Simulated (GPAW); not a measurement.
# LiCe3 (Pm-3m) in GPAW: convergence with smearing function

Aim: find how far smearing function must go before the results for LiCe3 settle, at PBE. This setting moves, with any that are tied to it; all else stays.

Program: GPAW 26.7.0. These are calculated values, not measurements. Logs are shortened: lines on timing, memory, paths and dates and some standing lists are left out, and cuts for length are marked. The log counts tension as positive stress, the text compression.

### 1 Starting point

Symmetry: Pm-3m, No. 221, cubic system. Conventional cell: a = 4.738 Å, b = 4.738 Å, c = 4.738 Å, α = 90.00°, β = 90.00°, γ = 90.00°. Ce (site symmetry 4/mmm) is surrounded by 8 Ce at 3.35 Å and 4 Li at 3.35 Å. Li (site symmetry m-3m) is surrounded by 12 Ce at 3.35 Å.

The cell comes from a database or a generator and needn't be the stable form of this composition.

### 2 With smearing function fermi-dirac

Contents of run.py:

```python
from ase.dft.bandgap import bandgap
from ase.io import read, write
from ase.units import GPa
from gpaw import GPAW, PW

atoms = read('LiCe3.xyz')
atoms.set_initial_magnetic_moments([1.0, 1.0, 1.0, 0.0])

calc = GPAW(mode=PW(800),
            xc='PBE',
            kpts={'size': (4, 4, 4), 'gamma': True},
            occupations={'name': 'fermi-dirac', 'width': 0.1},
            nbands=44,
            convergence={'density': 1e-05, 'energy': 1e-05},
            maxiter=100,
            txt='gpaw.txt')
atoms.calc = calc
energy = atoms.get_potential_energy()
forces = atoms.get_forces()
stress = atoms.get_stress()
calc.write('gs.gpw')
write('result.traj', atoms)
print(f'Energy: {energy:.6f} eV')
print('Forces (eV/A):')
print(forces.round(4))
print('Stress (GPa):', (stress / GPa).round(3))
print('Moments:', calc.get_magnetic_moments().round(3))
print('Fermi level:', round(calc.get_fermi_level(), 4), 'eV')
print(f'Gap: {bandgap(calc)[0]:.4f} eV, direct: {bandgap(calc, direct=True)[0]:.4f} eV')
```

Contents of LiCe3.xyz:

```xyz
4
Lattice="4.7378700000 0.0000000000 0.0000000000 0.0000000000 4.7378700000 0.0000000000 0.0000000000 0.0000000000 4.7378700000" Properties=species:S:1:pos:R:3 pbc="T T T"
Ce     2.3689350000      0.0000000000      2.3689350000
Ce     0.0000000000      2.3689350000      2.3689350000
Ce     2.3689350000      2.3689350000      0.0000000000
Li     0.0000000000      0.0000000000      0.0000000000
```

Potentials or basis: GPAW PAW data sets (gpaw-data 1.2.1), pw.

Started as:

```console
OMP_NUM_THREADS=1 python run.py
```

Run time: 2.4 min. Hardware: 1 thread of Arm Neoverse V1, shared host; peak memory 0.35 GiB.

It converged, with:

- Free energy: -18.2394 eV
- Pressure: 0.1 GPa
- Band gap on the k mesh: none (metal or under the smearing width)
- Net moment: 1.68 μB per cell
- Site moments: Ce +0.44; Li +0.00 μB

### 3 With smearing function gaussian

run.py: that of step 2 with these lines changed.

```diff
@@ -11,3 +11,3 @@
             kpts={'size': (4, 4, 4), 'gamma': True},
-            occupations={'name': 'fermi-dirac', 'width': 0.1},
+            occupations={'name': 'methfessel-paxton', 'order': 0, 'width': 0.1},
             nbands=44,
```

LiCe3.xyz is that of step 2.

Potentials or basis: GPAW PAW data sets (gpaw-data 1.2.1), pw.

Started as:

```console
OMP_NUM_THREADS=1 python run.py
```

It took 2.2 min on 1 thread of Arm Neoverse V1, shared host; peak memory 0.34 GiB.

The run converged. Its results:

```
Free energy            : -18.0193 eV
Pressure               : -0.5 GPa
Band gap on the k mesh : none (metal or under the smearing width)
Net moment             : 1.77 μB per cell
Site moments           : Ce +0.48; Li -0.00 μB
```

### 4 With smearing function marzari-vanderbilt

run.py: that of step 3 with these lines changed.

```diff
@@ -11,3 +11,3 @@
             kpts={'size': (4, 4, 4), 'gamma': True},
-            occupations={'name': 'methfessel-paxton', 'order': 0, 'width': 0.1},
+            occupations={'name': 'marzari-vanderbilt', 'width': 0.1},
             nbands=44,
```

LiCe3.xyz is that of step 3.

Started as:

```console
OMP_NUM_THREADS=1 python run.py
```

It took 2.2 min on 1 thread of Arm Neoverse V1, shared host; peak memory 0.34 GiB.

The run converged. Its results:

| Property | Result |
| --- | --- |
| Free energy | -17.9885 eV |
| Pressure | -0.7 GPa |
| Band gap on the k mesh | none (metal or under the smearing width) |
| Net moment | 1.71 μB per cell |
| Site moments | Ce +0.47; Li -0.00 μB |

### 5 With smearing function methfessel-paxton

run.py: that of step 4 with these lines changed.

```diff
@@ -11,3 +11,3 @@
             kpts={'size': (4, 4, 4), 'gamma': True},
-            occupations={'name': 'marzari-vanderbilt', 'width': 0.1},
+            occupations={'name': 'methfessel-paxton', 'width': 0.1, 'order': 1},
             nbands=44,
```

LiCe3.xyz is that of step 4.

Started as:

```console
OMP_NUM_THREADS=1 python run.py
```

Wall time 2.1 min (1 thread of Arm Neoverse V1, shared host); peak memory 0.35 GiB.

The run converged. Its results:

- Free energy: -17.9819 eV
- Pressure: -0.6 GPa
- Band gap on the k mesh: none (metal or under the smearing width)
- Net moment: 1.85 μB per cell
- Site moments: Ce +0.50; Li -0.00 μB

### 6 With smearing function tetrahedron-method

run.py: that of step 5 with these lines changed.

```diff
@@ -11,3 +11,3 @@
             kpts={'size': (4, 4, 4), 'gamma': True},
-            occupations={'name': 'methfessel-paxton', 'width': 0.1, 'order': 1},
+            occupations={'name': 'tetrahedron-method'},
             nbands=44,
```

LiCe3.xyz is that of step 5.

Potentials or basis: GPAW PAW data sets (gpaw-data 1.2.1), pw.

Started as:

```console
OMP_NUM_THREADS=1 python run.py
```

Run time: 2.6 min. Hardware: 1 thread of Arm Neoverse V1, shared host; peak memory 0.34 GiB.

The run converged. Its results:

| Property | Result |
| --- | --- |
| Free energy | -17.8922 eV |
| Pressure | -0.5 GPa |
| Band gap on the k mesh | none (metal or under the smearing width) |
| Net moment | 1.68 μB per cell |
| Site moments | Ce +0.42; Li +0.00 μB |

### 7 With smearing function improved-tetrahedron-method

run.py: that of step 6 with these lines changed.

```diff
@@ -11,3 +11,3 @@
             kpts={'size': (4, 4, 4), 'gamma': True},
-            occupations={'name': 'tetrahedron-method'},
+            occupations={'name': 'improved-tetrahedron-method'},
             nbands=44,
```

LiCe3.xyz is that of step 6.

Potentials or basis: GPAW PAW data sets (gpaw-data 1.2.1), pw.

Started as:

```console
OMP_NUM_THREADS=1 python run.py
```

gpaw.txt:

```text
__  _  _
 | _ |_)|_||  |
 |__||  | ||/\| - 26.7.0

Input parameters:
  mode=PW(ecut=800.0),
  convergence={'density': 1e-05, 'energy': 1e-05},
  kpts=MonkhorstPack(size=(4, 4, 4), gamma=True),
  maxiter=100,
  nbands=44,
  occupations=Occupations(name='improved-tetrahedron-method'),
  xc=XC(name='PBE')

Diagonalizing LCAO Hamiltonian
Converting LCAO to pw mode
    .-----------.
   /|           |
  / |           |
 *  |           |
 |  |           |
 |Ce|           |
 |  .--Ce-------.
 | /           /
 |/     Ce    /
 Li----------*

Atoms  # Å, Bohr magnetons
|   | symbol |        x |        y |        z |    initial magnetic moments |
|---|--------|----------|----------|----------|-----------------------------|
| 0 |     Ce | 2.368935 | 0.000000 | 2.368935 | ( 0.0000,  0.0000,  1.0000) |
| 1 |     Ce | 0.000000 | 2.368935 | 2.368935 | ( 0.0000,  0.0000,  1.0000) |
| 2 |     Ce | 2.368935 | 2.368935 | 0.000000 | ( 0.0000,  0.0000,  1.0000) |
| 3 |     Li | 0.000000 | 0.000000 | 0.000000 | ( 0.0000,  0.0000,  0.0000) |

Unit cell  # Å
| periodic |        x |        y |        z |  lengths |    angles |
|----------|----------|----------|----------|----------|-----------|
|      yes | 4.737870 | 0.000000 | 0.000000 | 4.737870 | 90.000000 |
|      yes | 0.000000 | 4.737870 | 0.000000 | 4.737870 | 90.000000 |
|      yes | 0.000000 | 0.000000 | 4.737870 | 4.737870 | 90.000000 |

Number of symmetries: 48
Symmetry operations  # r_c * U_cc + t_c -> r_c
|    | kind |            matrix            |
|----|------|------------------------------|
|  0 |  E   |  1, 0, 0,  0, 1, 0,  0, 0, 1 |
|  1 |  σ   |  1, 0, 0,  0, 1, 0,  0, 0,-1 |
|  2 |  σ   |  1, 0, 0,  0, 0, 1,  0, 1, 0 |
|  3 |  C4  |  1, 0, 0,  0, 0, 1,  0,-1, 0 |
|  4 |  C4  |  1, 0, 0,  0, 0,-1,  0, 1, 0 |
|  5 |  σ   |  1, 0, 0,  0, 0,-1,  0,-1, 0 |
|  6 |  σ   |  1, 0, 0,  0,-1, 0,  0, 0, 1 |
|  7 |  C2  |  1, 0, 0,  0,-1, 0,  0, 0,-1 |
|  8 |  σ   |  0, 1, 0,  1, 0, 0,  0, 0, 1 |
|  9 |  C2  |  0, 1, 0,  1, 0, 0,  0, 0,-1 |
| 10 |  C3  |  0, 1, 0,  0, 0, 1,  1, 0, 0 |
| 11 |  S6  |  0, 1, 0,  0, 0, 1, -1, 0, 0 |
| 12 |  S6  |  0, 1, 0,  0, 0,-1,  1, 0, 0 |
| 13 |  C3  |  0, 1, 0,  0, 0,-1, -1, 0, 0 |
| 14 |  C4  |  0, 1, 0, -1, 0, 0,  0, 0, 1 |
| 15 |  S4  |  0, 1, 0, -1, 0, 0,  0, 0,-1 |
| 16 |  C3  |  0, 0, 1,  1, 0, 0,  0, 1, 0 |
| 17 |  S6  |  0, 0, 1,  1, 0, 0,  0,-1, 0 |
| 18 |  σ   |  0, 0, 1,  0, 1, 0,  1, 0, 0 |
| 19 |  C4  |  0, 0, 1,  0, 1, 0, -1, 0, 0 |
| 20 |  C2  |  0, 0, 1,  0,-1, 0,  1, 0, 0 |
| 21 |  S4  |  0, 0, 1,  0,-1, 0, -1, 0, 0 |
| 22 |  S6  |  0, 0, 1, -1, 0, 0,  0, 1, 0 |
| 23 |  C3  |  0, 0, 1, -1, 0, 0,  0,-1, 0 |
| 24 |  S6  |  0, 0,-1,  1, 0, 0,  0, 1, 0 |
| 25 |  C3  |  0, 0,-1,  1, 0, 0,  0,-1, 0 |
| 26 |  C4  |  0, 0,-1,  0, 1, 0,  1, 0, 0 |
[... 130 lines left out ...]
  Trust region scale: 1.0
  Backstep threshold: 4.0
  History deletion threshold: 6.0
  Fourier metric: weight=20.0, sigma=0.015

occupation numbers:
  TetrahedronMethod(rcell=[[0.2110653099388544, 0.0, 0.0], [0.0, 0.2110653099388544, 0.0], [0.0, 0.0, 0.2110653099388544]], size=[4, 4, 4], bz2ibzmap=[3, 2, 3, 6, 2, 1, 2, 5, 3, 2, 3, 6, 6, 5, 6, 8, 2, 1, 2, 5, 1, 0, 1, 4, 2, 1, 2, 5, 5, 4, 5, 7, 3, 2, 3, 6, 2, 1, 2, 5, 3, 2, 3, 6, 6, 5, 6, 8, 6, 5, 6, 8, 5, 4, 5, 7, 6, 5, 6, 8, 8, 7, 8, 9], parallel_layout=<1x1x1>)

poisson solver:
  ecut: 6400.0  # eV

xc functional:
  name: PBE with 2 nearest neighbor stencil

convergence criteria:
- Maximum integral of absolute [dens]ity change: 1e-05 electrons / valence electron
- Maximum [total energy] change in last 3 cyles: 1e-05 eV / valence electron
- Maximum integral of absolute [eigenst]ate change: 4e-08 eV^2 / valence electron
maximum number of iterations: 100

SCF iterations
|iter     | |      energy | eigst |  dens |  magmom |
|---------|-|-------------|-------|-------|---------|
|iter:   1| |  -29.287609 | -0.46 |       |  +3.0009|
|iter:   2| |  -18.665333 | -0.53 | -0.21 |  +3.3881|
|iter:   3| |  -17.965492 | -1.12 | -0.81 |  +3.4872|
|iter:   4| |  -17.941340 | -2.33 | -1.32 |  +3.4277|
|iter:   5| |  -17.942437 | -2.08 | -1.37 |  +3.2071|
|iter:   6| |  -17.961870 | -2.41 | -1.57 |  +2.9882|
|iter:   7| |  -17.970353 | -2.96 | -1.79 |  +2.7458|
|iter:   8| |  -17.973406 | -3.91 | -2.07 |  +2.6103|
|iter:   9| |  -17.977144 | -3.84 | -2.15 |  +2.3163|
|iter:  10| |  -17.977250 | -3.80 | -2.14 |  +2.0325|
|iter:  11| |  -17.976024 | -3.73 | -2.35 |  +1.7997|
|iter:  12| |  -17.976952 | -4.01 | -2.39 |  +1.8967|
|iter:  13| |  -17.976329 | -4.05 | -2.70 |  +1.8314|
|iter:  14| |  -17.976513 | -5.30 | -3.17 |  +1.8546|
|iter:  15| |  -17.976557c| -6.12 | -3.69 |  +1.8601|
|iter:  16| |  -17.976585c| -6.39 | -3.98 |  +1.8646|
|iter:  17| |  -17.976591c| -7.17 | -4.55 |  +1.8656|
|iter:  18| |  -17.976584c| -7.66c| -4.86 |  +1.8651|
|iter:  19| |  -17.976585c| -7.92c| -5.29c|  +1.8652|

Converged in 19 steps
Energy contributions relative to reference atoms: (reference = -723515.755814)

Energy contributions:
  Kinetic:         -32.096951
  Coulomb:          36.203940
  Zero:              1.011922
  External:          0.000000
  Xc:              -23.095495
  Entropy:           0.000000
  Spinorbit:         0.000000
  ----------------------------
  Free energy:     -17.976585
  Extrapolated:    -17.976585

dipole moment: (-33.131622, -33.131622, -33.131622)  # |e|*Ang

Total magnetic moment: (0.000000, 0.000000, 1.865239)

Local magnetic moments
|        x |        y |        z |
|----------|----------|----------|
| 0.000000 | 0.000000 | 0.481919 |  # Ce   0
| 0.000000 | 0.000000 | 0.481919 |  # Ce   1
| 0.000000 | 0.000000 | 0.481919 |  # Ce   2
| 0.000000 | 0.000000 | 0.003284 |  # Li   3

Fermi level: 9.947
Eigenvalues  # (at kpt = [0.000, 0.000, 0.000])
| band index |      eig [eV] | occ [0-1] |      eig [eV] | occ [0-1] |
|------------|---------------|-----------|---------------|-----------|
|          0 |       -24.872 |     1.000 |       -24.616 |     1.000 |
|        ... |               |           |               |           |
|         12 |         6.804 |     1.000 |         6.934 |     1.000 |
|         13 |         7.058 |     1.000 |         7.160 |     1.000 |
|         14 |         8.889 |     1.000 |         9.068 |     1.000 |
|         15 |         8.889 |     1.000 |         9.068 |     1.000 |
|         16 |         8.889 |     1.000 |         9.068 |     1.000 |
|         17 |         8.935 |     1.000 |         9.098 |     1.068 |
|         18 |         8.935 |     1.000 |         9.098 |     1.111 |
|         19 |         9.910 |     0.984 |        10.280 |     0.000 |
|         20 |        10.092 |     0.000 |        10.361 |     0.000 |
|         21 |        10.092 |     0.000 |        10.361 |     0.000 |
|         22 |        10.092 |     0.000 |        10.361 |     0.000 |
|         23 |        10.191 |     0.000 |        10.536 |     0.000 |
|         24 |        10.191 |     0.000 |        10.536 |     0.000 |
|         25 |        10.191 |     0.000 |        10.536 |     0.000 |
|         26 |        10.252 |     0.000 |        10.568 |     0.000 |
|        ... |               |           |               |           |
|         43 |        14.130 |     0.000 |        14.244 |     0.000 |

No gap
No difference between direct/indirect transitions

Forces  # eV/Ang
|        x |       y |       z |
|----------|---------|---------|
|  0.00000 | 0.00000 | 0.00000 |  # Ce   0
| -0.00000 | 0.00000 | 0.00000 |  # Ce   1
|  0.00000 | 0.00000 | 0.00000 |  # Ce   2
|  0.00000 | 0.00000 | 0.00000 |  # Li   3

Stress tensor  # eV/Ang^3
|        x |        y |        z |
|----------|----------|----------|
| 0.004185 | 0.000000 | 0.000000 |
| 0.000000 | 0.004185 | 0.000000 |
| 0.000000 | 0.000000 | 0.004185 |

# Writing to gs.gpw (mode='')
```

It took 2.5 min on 1 thread of Arm Neoverse V1, shared host; peak memory 0.35 GiB.

What came out:

```
Free energy            : -17.9766 eV
Pressure               : -0.7 GPa
Band gap on the k mesh : none (metal or under the smearing width)
Net moment             : 1.87 μB per cell
Site moments           : Ce +0.48; Li +0.00 μB
```

### 8 Result

```csv
smearing function,"energy less the tightest run, at zero smearing (meV/atom)",pressure (GPa),largest site moment (μB),SCF cycles,CPU time (s),peak memory (GiB)
fermi-dirac,-0.64,0.12,0.44,18,140,0.35
gaussian,-1.64,-0.53,0.48,17,130,0.34
marzari-vanderbilt,-2.98,-0.69,0.47,17,130,0.34
methfessel-paxton,-2.25,-0.63,0.50,16,130,0.35
tetrahedron-method,21.09,-0.55,0.42,20,160,0.34
improved-tetrahedron-method,0.00,-0.67,0.48,19,150,0.35
```

Not settled before the last step: the energy (to 1 meV/atom), the pressure (to 0.1 GPa), the largest site moment (to 0.02 μB). Narrower smearing needs a denser k mesh, so at a fixed mesh the narrowest width isn't the most accurate. The tightest run that finished is the yardstick and may itself not be fully converged.

Caveats: one-centre terms of the f shell are cut off; the magnetic or orbital state may not be the lowest; spin-orbit coupling is left out, which moves the levels of the heavy elements; without U or exact exchange the f levels are misplaced, which can close gaps and shift moments and volumes.
